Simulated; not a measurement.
**C4HF5: one molecule under many settings**

Aim: run C4HF5 under a spread of inputs, and see what each costs and gives.

The runs use an electronic-structure code, Gaussian basis; the settings change from run to run.

## Step 1: The relaxed structure

The structure was relaxed beforehand with PBE0-D4 in a triple-zeta def2 set.

10 atoms, charge 0, spin multiplicity 1.

Atoms are counted from 1 here; the program's logs count them from 0.

Bond lengths: F1–C2 1.312 Å, C2–F3 1.306 Å, C2–C4 1.326 Å, C4–C5 1.438 Å, C4–H10 1.081 Å, C5–F6 1.336 Å, C5–C7 1.332 Å, C7–F8 1.313 Å, C7–F9 1.307 Å. Angles: F1–C2–F3 110.3°, F1–C2–C4 123.0°, F3–C2–C4 126.7°, C2–C4–C5 125.9°, C2–C4–H10 116.5°, C5–C4–H10 117.6°, C4–C5–F6 118.5°, C4–C5–C7 124.0°, F6–C5–C7 117.5°, C5–C7–F8 123.3°, C5–C7–F9 124.5°, F8–C7–F9 112.2°.

Coordinates:

```
F    -2.0288   -0.7295    2.0396
C    -1.4319    0.0050    1.1310
F    -2.0732    1.1302    0.9642
C    -0.3334   -0.3818    0.4970
C     0.3713    0.3702   -0.5062
F    -0.0955    1.5750   -0.8455
C     1.4694   -0.0599   -1.1245
F     2.0261   -1.2243   -0.8808
F     2.1177    0.6154   -2.0361
H     0.0612   -1.3517    0.7642
```

## Step 2: B2GP-PLYP/def2-TZVPP

This run has the search for lower states set to light.

in.yaml

```yaml
crystal:
  periodic: [false, false, false]
  atoms:
    - {symbol: F, position_ang: [-2.028768, -0.729525, 2.039627]}
    - {symbol: C, position_ang: [-1.431875, 0.004988, 1.130995]}
    - {symbol: F, position_ang: [-2.073150, 1.130249, 0.964243]}
    - {symbol: C, position_ang: [-0.333445, -0.381827, 0.496965]}
    - {symbol: C, position_ang: [0.371321, 0.370227, -0.506179]}
    - {symbol: F, position_ang: [-0.095451, 1.574950, -0.845498]}
    - {symbol: C, position_ang: [1.469373, -0.059856, -1.124470]}
    - {symbol: F, position_ang: [2.026077, -1.224265, -0.880805]}
    - {symbol: F, position_ang: [2.117721, 0.615432, -2.036101]}
    - {symbol: H, position_ang: [0.061198, -1.351674, 0.764226]}
basis:
  gaussian: {orbitals: def2-TZVPP}
hamiltonian: {xc: {name: B2GP-PLYP}}
scf: {lower_state_search: light}
output: {forces: true}
```

Run with:

```
dft run in.yaml --threads 4 --pin off --events-out ev --progress --plain --max-ram 11315MiB
```

The log of the run, cut to the lines that bear on the results:

```text
Functional definition: B2GP-PLYP
  name "B2GP-PLYP"
  cite "Karton, Tarnopolsky, Lamère, Schatz & Martin, J. Phys. Chem. A 112, 12868 (2008) doi:10.1021/jp801805p"
  cite "Becke, Phys. Rev. A 38, 3098 (1988) doi:10.1103/PhysRevA.38.3098"
  cite "Lee, Yang & Parr, Phys. Rev. B 37, 785 (1988) doi:10.1103/PhysRevB.37.785"
[...]
1941 factors; integrals over basis functions are off by at most 1.3e-3 eV
[...]
mean field -17719.90875938 eV, -651.1946359217 hartree, gradient 2.5e-6 eV, S^2 0.000000; 0 other end points of the search recorded, 0 dependent functions left out
9 core orbitals not correlated: weight in the atoms' cores, before any rotation towards them, 1.000 or more for the frozen orbitals, at most 0.000 for the correlated occupied ones
reference -17719.90886684 eV, -651.1946398708 hartree; 26, 26 occupied and 258, 258 virtual orbitals, 1941 factors
second order -56.95769672 eV of doubles, -0.00000000 eV of singles
[...]
Total energy: -17740.41363766 eV, -651.9481762998 hartree
Atom 0 at    -2.028768    -0.729525     2.039627 Å, force    -0.069216    -0.083437     0.104415 eV/Å
Atom 1 at    -1.431875     0.004988     1.130995 Å, force     0.134092    -0.038707    -0.082327 eV/Å
Atom 2 at    -2.073150     1.130249     0.964243 Å, force    -0.067498     0.132089    -0.024761 eV/Å
Atom 3 at    -0.333445    -0.381827     0.496965 Å, force     0.033159    -0.243163     0.117981 eV/Å
Atom 4 at     0.371321     0.370227    -0.506179 Å, force     0.160075    -0.113636    -0.060653 eV/Å
Atom 5 at    -0.095451     1.574950    -0.845498 Å, force    -0.078384     0.168538    -0.037905 eV/Å
Atom 6 at     1.469373    -0.059856    -1.124470 Å, force    -0.182272     0.080537     0.098449 eV/Å
Atom 7 at     2.026077    -1.224265    -0.880805 Å, force     0.063610    -0.141195     0.033065 eV/Å
Atom 8 at     2.117721     0.615432    -2.036101 Å, force     0.082092     0.079406    -0.112144 eV/Å
Atom 9 at     0.061198    -1.351674     0.764226 Å, force    -0.075658     0.159569    -0.036119 eV/Å
Dipole moment:     0.048981    -0.234260     0.100646 e Å
```

It took 14 s on 4 threads of Intel Xeon 6975P-C, shared host; peak memory 1.1 GiB.

Largest force 0.272 eV/Å, dipole 1.25 D.

## Step 3: RPBE/STO-3G

in.yaml, as its differences from that of step 2:

```diff
@@ -14,5 +14,4 @@
 basis:
-  gaussian: {orbitals: def2-TZVPP}
-hamiltonian: {xc: {name: B2GP-PLYP}}
-scf: {lower_state_search: light}
+  gaussian: {orbitals: STO-3G}
+hamiltonian: {xc: {name: RPBE}}
 output: {forces: true}
```

Same command.

The log of the run, cut to the lines that bear on the results:

```text
Functional definition: RPBE
  name "RPBE"
  cite "Hammer, Hansen & Nørskov, Phys. Rev. B 59, 7413 (1999) doi:10.1103/PhysRevB.59.7413"
  cite "Perdew, Burke & Ernzerhof, Phys. Rev. Lett. 77, 3865 (1996) doi:10.1103/PhysRevLett.77.3865"
[...]
673 factors; integrals over basis functions are off by at most 4.5e-5 eV
[...]
mean field -17497.93904534 eV, -643.0373993870 hartree, gradient 3.9e-5 eV, S^2 0.000000; 0 other end points of the search recorded, 0 dependent functions left out
[...]
reference -17497.93905836 eV, -643.0373998655 hartree; 35, 35 occupied and 11, 11 virtual orbitals, 673 factors
Total energy: -17497.93905836 eV, -643.0373998655 hartree
Atom 0 at    -2.028768    -0.729525     2.039627 Å, force    -1.949395    -2.750683     3.178120 eV/Å
Atom 1 at    -1.431875     0.004988     1.130995 Å, force     0.596481    -0.372810    -0.248195 eV/Å
Atom 2 at    -2.073150     1.130249     0.964243 Å, force    -2.091428     4.254768    -0.891272 eV/Å
Atom 3 at    -0.333445    -0.381827     0.496965 Å, force     2.061386    -1.507140    -0.726106 eV/Å
Atom 4 at     0.371321     0.370227    -0.506179 Å, force    -1.742906    -0.042622     1.409822 eV/Å
Atom 5 at    -0.095451     1.574950    -0.845498 Å, force    -1.415832     3.233322    -0.783907 eV/Å
Atom 6 at     1.469373    -0.059856    -1.124470 Å, force    -0.039985    -0.652973     0.416343 eV/Å
Atom 7 at     2.026077    -1.224265    -0.880805 Å, force     1.875438    -4.121922     0.938216 eV/Å
Atom 8 at     2.117721     0.615432    -2.036101 Å, force     2.295268     2.762762    -3.446403 eV/Å
Atom 9 at     0.061198    -1.351674     0.764226 Å, force     0.410973    -0.802703     0.153381 eV/Å
Dipole moment:    -0.016562    -0.067458     0.052598 e Å
```

It took 0.5 s on 4 threads of Intel Xeon 6975P-C, shared host.

Largest force 4.978 eV/Å, dipole 0.42 D.

## Step 4: HSE06/6-31G*

This run has charge +1, multiplicity 2, D4 dispersion.

in.yaml, as its differences from that of step 3:

```diff
@@ -14,4 +14,5 @@
 basis:
-  gaussian: {orbitals: STO-3G}
-hamiltonian: {xc: {name: RPBE}}
-output: {forces: true}
+  gaussian: {orbitals: "6-31G*"}
+total_charge: 1
+magnetization: {spin_polarized: true, initial_magnetization: 1}
+hamiltonian: {xc: {name: HSE06}, dispersion: d4}
```

Launched as before.

The log of the run, cut to the lines that bear on the results:

```text
Functional definition: HSE06
  name "HSE06"
  cite "Heyd, Scuseria & Ernzerhof, J. Chem. Phys. 118, 8207 (2003) doi:10.1063/1.1564060"
  cite "Krukau, Vydrov, Izmaylov & Scuseria, J. Chem. Phys. 125, 224106 (2006) doi:10.1063/1.2404663"
  cite "Heyd & Scuseria, J. Chem. Phys. 120, 7274 (2004) doi:10.1063/1.1668634"
  cite "Ernzerhof & Perdew, J. Chem. Phys. 109, 3313 (1998) doi:10.1063/1.476928"
  cite "Perdew, Burke & Ernzerhof, Phys. Rev. Lett. 77, 3865 (1996) doi:10.1103/PhysRevLett.77.3865"
  parent pbe
[...]
  # The whole range is PBE's own exchange, as in plane waves. The composition of these papers is wPBEh.
[...]
1238 factors; integrals over basis functions are off by at most 8.7e-4 eV
99 factors; integrals over basis functions are off by at most 1.9e-7 eV
[...]
mean field -17719.22213878 eV, -651.1694030799 hartree, gradient 4.3e-5 eV, S^2 0.756752; 0 other end points of the search recorded, 0 dependent functions left out
reference -17719.22215537 eV, -651.1694036896 hartree; 35, 34 occupied and 102, 103 virtual orbitals, 1238 factors
Total energy: -17719.37297257 eV, -651.1749461197 hartree
```

Wall time 1.9 s (4 threads of Intel Xeon 6975P-C, shared host); peak memory 0.57 GiB.

⟨S²⟩ 0.757.

## Step 5: SPW92/ANO-RCC-VTZP

Set apart from the defaults: atoms shaken by 0.03 Å, a grid of angular degree 11, high accuracy.

in.yaml

```yaml
crystal:
  periodic: [false, false, false]
  atoms:
    - {symbol: F, position_ang: [-2.022921, -0.717930, 2.038929]}
    - {symbol: C, position_ang: [-1.412330, 0.075932, 1.131162]}
    - {symbol: F, position_ang: [-2.021547, 1.131667, 0.965153]}
    - {symbol: C, position_ang: [-0.279506, -0.415886, 0.500781]}
    - {symbol: C, position_ang: [0.387981, 0.319773, -0.568252]}
    - {symbol: F, position_ang: [-0.098640, 1.552099, -0.815323]}
    - {symbol: C, position_ang: [1.448627, -0.068871, -1.084267]}
    - {symbol: F, position_ang: [2.000020, -1.259107, -0.898086]}
    - {symbol: F, position_ang: [2.118576, 0.562358, -2.006650]}
    - {symbol: H, position_ang: [0.149189, -1.344236, 0.728735]}
basis:
  gaussian: {orbitals: ANO-RCC-VTZP, final_grid: {core_spheres: 5, valence_spheres: 4, degree: 11}}
hamiltonian: {xc: {name: SPW92}}
accuracy: high
```

The command is unchanged.

The log of the run:

```text
Functional definition: SPW92
  name "SPW92"
  cite "Dirac, Proc. Camb. Phil. Soc. 26, 376 (1930) doi:10.1017/S0305004100016108"
  cite "Slater, Phys. Rev. 81, 385 (1951) doi:10.1103/PhysRev.81.385"
  cite "Perdew & Wang, Phys. Rev. B 45, 13244 (1992) doi:10.1103/PhysRevB.45.13244"
  exchange = slater_x
  correlation = pw_c
5557 factors; integrals over basis functions are off by at most 3.0e-9 eV
mean field evaluation 1: about -17634.9428 eV, gradient 6.7e1 eV
mean field evaluation 2: about -17615.6935 eV, gradient 1.0e2 eV
mean field evaluation 4: about -17644.2405 eV, gradient 8.4e0 eV
mean field evaluation 8: about -17644.3731 eV, gradient 6.8e-1 eV
mean field evaluation 16: about -17644.3228 eV, gradient 2.7e-3 eV
mean field evaluation 32: about -17644.3228 eV, gradient 1.2e-8 eV
mean field -17644.32275012 eV, -648.4169013154 hartree, gradient 4.0e-8 eV, S^2 0.000000; 0 other end points of the search recorded, 0 dependent functions left out
reference -17644.32275524 eV, -648.4169015036 hartree; 35, 35 occupied and 249, 249 virtual orbitals, 5557 factors
Total energy: -17644.32275524 eV, -648.4169015036 hartree
Relativity: scalar
```

Run time: 55 s. Hardware: 4 threads of Intel Xeon 6975P-C, shared host; peak memory 3 GiB.

## Step 6: LC-wPBE/6-31G*

This run has atoms shaken by 0.03 Å, density fitting with def2-universal-jkfit.

in.yaml

```yaml
crystal:
  periodic: [false, false, false]
  atoms:
    - {symbol: F, position_ang: [-2.034202, -0.651942, 2.052454]}
    - {symbol: C, position_ang: [-1.418619, -0.008759, 1.129867]}
    - {symbol: F, position_ang: [-2.035759, 1.114529, 0.948325]}
    - {symbol: C, position_ang: [-0.307957, -0.381988, 0.463959]}
    - {symbol: C, position_ang: [0.397337, 0.333430, -0.502228]}
    - {symbol: F, position_ang: [-0.096448, 1.584334, -0.798671]}
    - {symbol: C, position_ang: [1.498388, -0.105829, -1.121209]}
    - {symbol: F, position_ang: [2.053717, -1.249158, -0.902401]}
    - {symbol: F, position_ang: [2.163156, 0.644940, -2.067032]}
    - {symbol: H, position_ang: [0.026973, -1.386370, 0.791089]}
basis:
  gaussian: {orbitals: "6-31G*", fitting: {mean_field: def2-universal-jkfit}}
hamiltonian: {xc: {name: LC-wPBE}}
```

The command is unchanged.

The log of the run, cut to the lines that bear on the results:

```text
Functional definition: LC-wPBE
  name "LC-wPBE"
  cite "Vydrov & Scuseria, J. Chem. Phys. 125, 234109 (2006) doi:10.1063/1.2409292"
  cite "Heyd & Scuseria, J. Chem. Phys. 120, 7274 (2004) doi:10.1063/1.1668634"
  cite "Ernzerhof & Perdew, J. Chem. Phys. 109, 3313 (1998) doi:10.1063/1.476928"
  cite "Perdew, Burke & Ernzerhof, Phys. Rev. Lett. 77, 3865 (1996) doi:10.1103/PhysRevLett.77.3865"
  parent pbe
[...]
703 factors; integrals over basis functions are off by at most 4.7e-2 eV
703 factors; integrals over basis functions are off by at most 4.1e-7 eV
[...]
mean field -17735.19570498 eV, -651.7564208106 hartree, gradient 7.8e-5 eV, S^2 0.000000; 0 other end points of the search recorded, 0 dependent functions left out
reference -17735.19570498 eV, -651.7564208107 hartree; 35, 35 occupied and 102, 102 virtual orbitals, 703 factors
Total energy: -17735.19570498 eV, -651.7564208107 hartree
```

It took 0.8 s on 4 threads of Intel Xeon 6975P-C, shared host; peak memory 0.31 GiB.

(Continued in part 2 of 2.)
